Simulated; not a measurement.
**CuCH3 (singlet): trial inputs and their diagnosis at distance Cu1–C2 = 2.585 Å**

3 inputs are run for CuCH3 (singlet) as typed; the log has to tell whether the result can be used and what must change.

Program: an electronic-structure code, Gaussian basis. Level of theory: the settings change from run to run. These are calculated values, not measurements.

17 further runs of the same task are left out: 17 that didn't finish.

## (1) The geometry

The geometry derives from a PBE0/def2-TZVP stationary point (not a proven minimum). One bond is set to the value named and the two fragments are kept rigid.

5 atoms, charge 0, spin multiplicity 1.

Atoms are counted from 1 here; the program's logs count them from 0.

Bond lengths: C2–H3 1.091 Å, C2–H4 1.091 Å, C2–H5 1.091 Å. Angles: H3–C2–H4 110.2°, H3–C2–H5 110.2°, H4–C2–H5 110.2°.

## (2) Attempt 1

Input file in.yaml:

```yaml
crystal:
  periodic: [false, false, false]
  atoms:
    - {symbol: Cu, position_ang: [-0.508042, 0.003920, 0.003119]}
    - {symbol: C, position_ang: [2.076832, -0.016024, -0.012752]}
    - {symbol: H, position_ang: [2.419391, -1.052169, -0.009762]}
    - {symbol: H, position_ang: [2.436833, 0.502401, 0.877520]}
    - {symbol: H, position_ang: [2.425775, 0.493581, -0.912469]}
basis:
  gaussian: {orbitals: def2-SVP}
correlation: {active_space: {ras: {orbitals: [13, 0, 41], electrons: 23, max_holes: 2, max_particles: 2}, fixed_orbitals: true}}
scf: {lower_state_search: full}
output: {forces: true}
```

Started as:

```sh
dft run in.yaml --threads 1 --pin off --events-out ev --progress --plain --max-ram 2393MiB
```

What it wrote:

```text
Functional definition: HF
  name "HF"
  cite "Fock, Z. Phys. 61, 126 (1930) doi:10.1007/BF01340294"
  parent pbe
  exchange = exact_x
  correlation = 0
652 factors; integrals over basis functions are off by at most 1.1e-3 eV
mean field evaluation 1: about -45662.5200 eV, gradient 4.9e1 eV
mean field evaluation 2: about -45662.5494 eV, gradient 4.9e1 eV
mean field evaluation 4: about -45666.5234 eV, gradient 2.3e0 eV
mean field evaluation 8: about -45666.5905 eV, gradient 1.9e-1 eV
mean field evaluation 16: about -45666.5909 eV, gradient 2.3e-6 eV
mean field evaluation 32: about -45666.5909 eV, gradient 1.4e-4 eV
mean field -45666.59094746 eV, -1678.2162633922 hartree, gradient 2.3e-6 eV, S^2 0.000000; 3 other end points of the search recorded, 0 dependent functions left out
reference -45666.59094746 eV, -1678.2162633922 hartree; 19, 19 occupied and 41, 41 virtual orbitals, 652 factors
Error: 23 electrons in 54 orbitals form no window around the highest filled level of the reference
```

It took 0.75 s on 1 thread of Arm Neoverse V1, shared host.

What is wrong: The run stopped with an error. The electron count of the restricted space is wrong. Fix: count the correlated electrons again.

## (3) Attempt 2

Input file in.yaml:

```yaml
crystal:
  periodic: [false, false, false]
  atoms:
    - {symbol: Cu, position_ang: [-0.508042, 0.003920, 0.003119]}
    - {symbol: C, position_ang: [2.076832, -0.016024, -0.012752]}
    - {symbol: H, position_ang: [2.419391, -1.052169, -0.009762]}
    - {symbol: H, position_ang: [2.436833, 0.502401, 0.877520]}
    - {symbol: H, position_ang: [2.425775, 0.493581, -0.912469]}
basis:
  gaussian: {orbitals: STO-3G, point_charges: [{charge: -1.00, position_ang: [5.018, -0.137, -0.525]}]}
correlation: {method: fic_mrcisd_q, electrons: all, active_space: {window: {electrons: 2, orbitals: 2}, states: [{multiplicity: 1, weights: [-1, 1]}]}}
```

The command is unchanged.

What it wrote:

```text
Error: set 0 asks for 2 states and needs as many positive weights; it has [-1.0, 1.0]
```

Run time: 0.03 s. Hardware: 1 thread of Arm Neoverse V1, shared host.

What is wrong: The run was refused. The list of states asked for (weights, spin or count) can't be met. To mend it, mend what the message names.

## (4) Attempt 3

Input file in.yaml:

```yaml
crystal:
  periodic: [false, false, false]
  atoms:
    - {symbol: Cu, position_ang: [-0.508042, 0.003920, 0.003119]}
    - {symbol: C, position_ang: [2.076832, -0.016024, -0.012752]}
    - {symbol: H, position_ang: [2.419391, -1.052169, -0.009762]}
    - {symbol: H, position_ang: [2.436833, 0.502401, 0.877520]}
    - {symbol: H, position_ang: [2.425775, 0.493581, -0.912469]}
basis:
  gaussian: {orbitals: 6-31G}
magnetization: {spin_polarized: false}
correlation: {method: qcisd_t, electrons: outside_noble_gas, diis_vectors: 2}
output: {forces: true}
```

Same command.

What it wrote:

```text
Error: YAML parse error: error: line 12 column 23: unknown variant `qcisd_t`, expected one of mp2, rpa, ccsd, ccsd_t, bccd, bccd_t, ccsdt, ccsdt_q, ccsdt_q_b, ccsdtq, fci, sc_nevpt2, fic_nevpt4_sd, fic_mrcisd_q, fic_mrcisd_q_relaxed
  --> <input>:12:23
   |
10 |   gaussian: {orbitals: 6-31G}
11 | magnetization: {spin_polarized: false}
12 | correlation: {method: qcisd_t, electrons: outside_noble_gas, diis_vectors: 2}
   |                       ^ unknown variant `qcisd_t`, expected one of mp2, rpa, ccsd, ccsd_t, bccd, bccd_t, ccsdt, ccsdt_q, ccsdt_q_b, ccsdtq, fci, sc_nevpt2, fic_nevpt4_sd, fic_mrcisd_q, fic_mrcisd_q_relaxed
13 | output: {forces: true}
   |
```

It took 0.03 s on 1 thread of Arm Neoverse V1, shared host.

**Diagnosis.** The run was refused. The method's name isn't one that the program knows. Cure: name one from the list in the message.

## (5) How the runs ended

```csv
attempt,level,ended,cause,time
1,CISD/def2-SVP,stopped by an error,the electron count of the restricted space is wrong,0.75 s
2,"MRCISD+Q(2,2)/STO-3G",refused,"the list of states asked for (weights, spin or count) can't be met",0.03 s
3,'qcisd_t'/6-31G,refused,the method's name isn't one that the program knows,0.03 s
```

1 stopped by an error, 2 refused.
